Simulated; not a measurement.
**The first electron to leave U¹⁰⁺**

U¹⁰⁺ stands in [Hg] 6p(1/2: 2, 3/2: 0). From which sub-shell is an electron easiest to take? Each removal is a run of its own. The parent's configuration is the lowest that an earlier search found at this level.

Method: Dirac Kohn-Sham, relativistic LDA (MacDonald-Vosko exchange, VWN5 correlation), spin-unpolarised, spherical densities, finite nucleus. Code: a radial shooting solver on a logarithmic mesh, Libxc functionals.

7 further runs of the same task are left out: 1 that didn't finish, 6 set aside as unsound or not needed.

### 1 The atom as given

```
element            : uranium (Z = 92)
charge             : +10
electrons          : 82
configuration      : [Hg] 6p(1/2: 2, 3/2: 0)
nuclear rms radius : 5.8571 fm
```

In the logs a row gives level, spin channel, occupation and eigenvalue; Etot, Ekin, Encl (electron-nucleus), Eh (Hartree) and Exc are energies, all in hartree; err is the last residual, it the number of iterations.

A shell typed twice in an input gives the lower j, then the higher j.

### 2 The parent, U¹⁰⁺

From an earlier run at this level the parent has E = -27960.580000 hartree and these outer levels (eV):

```
level  occupation  energy (eV)
5s1/2           2      -448.49
5p1/2           2      -387.73
5p3/2           4      -332.60
5d3/2           4      -242.02
5d5/2           6      -233.48
6s1/2           2      -172.96
6p1/2           2      -151.85
6p3/2           0      -137.96
```

### 3 Remove 6p1/2: [Hg] 6p(1/2: 1, 3/2: 0)

The run's settings:

```text
Z 92
configuration [Hg] 6p1 6p0
relativity Dirac
functional lda_x_rel,vwn5
spin unpolarised
j_filling energy
nucleus finite rms 5.8571 fm
c 137.035999084
```

Standard output:

```text
1s1/2   1   2.0000       -4222.69819708
2s1/2   1   2.0000        -794.41747017
2p1/2   1   2.0000        -767.38096323
2p3/2   1   4.0000        -628.96556898
3s1/2   1   2.0000        -205.24193024
3p1/2   1   2.0000        -192.72902804
3p3/2   1   4.0000        -160.79426375
3d3/2   1   4.0000        -140.63431341
3d5/2   1   6.0000        -134.10874777
4s1/2   1   2.0000         -56.74676517
4p1/2   1   2.0000         -51.06421550
4p3/2   1   4.0000         -42.71248906
4d3/2   1   4.0000         -33.55332072
4d5/2   1   6.0000         -32.00582438
4f5/2   1   6.0000         -19.91549825
4f7/2   1   8.0000         -19.50959016
5s1/2   1   2.0000         -17.17983593
5p1/2   1   2.0000         -14.94490083
5p3/2   1   4.0000         -12.91173472
5d3/2   1   4.0000          -9.57320661
5d5/2   1   6.0000          -9.25623054
6s1/2   1   2.0000          -6.95291955
6p1/2   1   1.0000          -6.15904114
6p3/2   1   0.0000          -5.62236952
Etot -27954.711110804266
Ekin 34023.16947562896
Encl -71533.1863968524
Eh 9945.329059489426
Exc -390.0232490702565
err 5.700455334230089e-09
it 14
```

E − E(parent) = 159.70 eV.

### 4 Remove 6s1/2: [Xe] 4f14 5d10 6s1 6p(1/2: 2, 3/2: 0)

Changes since step 3:

```diff
@@ -1,3 +1,3 @@
 Z 92
-configuration [Hg] 6p1 6p0
+configuration [Xe] 4f14 5d10 6s1 6p2 6p0
 relativity Dirac
```

Standard output:

```text
1s1/2   1   2.0000       -4222.72789185
2s1/2   1   2.0000        -794.44997511
2p1/2   1   2.0000        -767.41191853
2p3/2   1   4.0000        -628.99738724
3s1/2   1   2.0000        -205.27630057
3p1/2   1   2.0000        -192.76303127
3p3/2   1   4.0000        -160.82852502
3d3/2   1   4.0000        -140.66850991
3d5/2   1   6.0000        -134.14302495
4s1/2   1   2.0000         -56.78150273
4p1/2   1   2.0000         -51.09886066
4p3/2   1   4.0000         -42.74706499
4d3/2   1   4.0000         -33.58790038
4d5/2   1   6.0000         -32.04037518
4f5/2   1   6.0000         -19.95014235
4f7/2   1   8.0000         -19.54421796
5s1/2   1   2.0000         -17.21234133
5p1/2   1   2.0000         -14.97703729
5p3/2   1   4.0000         -12.94281196
5d3/2   1   4.0000          -9.60275999
5d5/2   1   6.0000          -9.28532331
6s1/2   1   1.0000          -6.97229589
6p1/2   1   2.0000          -6.17719115
6p3/2   1   0.0000          -5.63903639
Etot -27953.916623050416
Ekin 34022.0477252431
Encl -71528.6698010017
Eh 9942.670097365477
Exc -389.96464465729514
err 5.675287102539906e-09
it 14
```

E − E(parent) = 181.32 eV.

### 5 Remove 5d5/2: [Xe] 4f14 5d(3/2: 4, 5/2: 5) 6s2 6p(1/2: 2, 3/2: 0)

Changes since step 4:

```diff
@@ -1,3 +1,3 @@
 Z 92
-configuration [Xe] 4f14 5d10 6s1 6p2 6p0
+configuration [Xe] 4f14 5d4 5d5 6s2 6p2 6p0
 relativity Dirac
```

Standard output:

```text
1s1/2   1   2.0000       -4223.00754558
2s1/2   1   2.0000        -794.75784159
2p1/2   1   2.0000        -767.71776868
2p3/2   1   4.0000        -629.30594388
3s1/2   1   2.0000        -205.56972498
3p1/2   1   2.0000        -193.05767890
3p3/2   1   4.0000        -161.12100191
3d3/2   1   4.0000        -140.96623172
3d5/2   1   6.0000        -134.43982536
4s1/2   1   2.0000         -57.05811969
4p1/2   1   2.0000         -51.37572883
4p3/2   1   4.0000         -43.02048246
4d3/2   1   4.0000         -33.86217569
4d5/2   1   6.0000         -32.31356211
4f5/2   1   6.0000         -20.22335085
4f7/2   1   8.0000         -19.81686983
5s1/2   1   2.0000         -17.44179425
5p1/2   1   2.0000         -15.20059693
5p3/2   1   4.0000         -13.14848517
5d3/2   1   4.0000          -9.78975635
5d5/2   1   5.0000          -9.46650871
6s1/2   1   2.0000          -7.06268285
6p1/2   1   2.0000          -6.25778042
6p3/2   1   0.0000          -5.70772869
Etot -27951.55832093421
Ekin 34022.35596788484
Encl -71506.09082127007
Eh 9921.63782113672
Exc -389.46128868569406
err 4.631496962978083e-09
it 14
```

E − E(parent) = 245.49 eV.

### 6 Remove 5d3/2: [Xe] 4f14 5d(3/2: 3, 5/2: 6) 6s2 6p(1/2: 2, 3/2: 0)

Changes since step 5:

```diff
@@ -1,3 +1,3 @@
 Z 92
-configuration [Xe] 4f14 5d4 5d5 6s2 6p2 6p0
+configuration [Xe] 4f14 5d3 5d6 6s2 6p2 6p0
 relativity Dirac
```

Standard output:

```text
1s1/2   1   2.0000       -4223.03795784
2s1/2   1   2.0000        -794.78457570
2p1/2   1   2.0000        -767.74578892
2p3/2   1   4.0000        -629.33290405
3s1/2   1   2.0000        -205.59178460
3p1/2   1   2.0000        -193.07992297
3p3/2   1   4.0000        -161.14298632
3d3/2   1   4.0000        -140.98836494
3d5/2   1   6.0000        -134.46179366
4s1/2   1   2.0000         -57.07804920
4p1/2   1   2.0000         -51.39570538
4p3/2   1   4.0000         -43.04015913
4d3/2   1   4.0000         -33.88184613
4d5/2   1   6.0000         -32.33310687
4f5/2   1   6.0000         -20.24278555
4f7/2   1   8.0000         -19.83624500
5s1/2   1   2.0000         -17.45569511
5p1/2   1   2.0000         -15.21389505
5p3/2   1   4.0000         -13.15991577
5d3/2   1   3.0000          -9.79961553
5d5/2   1   6.0000          -9.47586740
6s1/2   1   2.0000          -7.06621205
6p1/2   1   2.0000          -6.26085443
6p3/2   1   0.0000          -5.71027459
Etot -27951.23482302962
Ekin 34021.387869090366
Encl -71503.32130706718
Eh 9920.127843999933
Exc -389.42922905274247
err 4.651508540896517e-09
it 14
```

E − E(parent) = 254.30 eV.

### 7 All runs together

```csv
case,final configuration,Δ-SCF (eV),−ε of the level emptied (eV)
remove 6p1/2,"[Hg] 6p(1/2: 1, 3/2: 0)",159.70,151.85
remove 6s1/2,"[Xe] 4f14 5d10 6s1 6p(1/2: 2, 3/2: 0)",181.32,172.96
remove 5d5/2,"[Xe] 4f14 5d(3/2: 4, 5/2: 5) 6s2 6p(1/2: 2, 3/2: 0)",245.49,233.48
remove 5d3/2,"[Xe] 4f14 5d(3/2: 3, 5/2: 6) 6s2 6p(1/2: 2, 3/2: 0)",254.30,242.02
```

**Reading.** The 6p1/2 electron leaves first, at 159.70 eV; the next cheapest, 6s1/2, costs 181.32 eV. 6p1/2 is also the highest occupied level of the parent. NIST lists 158 eV (theoretical), between the same two configurations. Spin polarisation and multiplet splitting are left out, so open shells lie too high by an amount that depends on their filling.

Run times: 5 timed runs behind this took 0.18 s of wall time each, on one thread (processor not recorded).
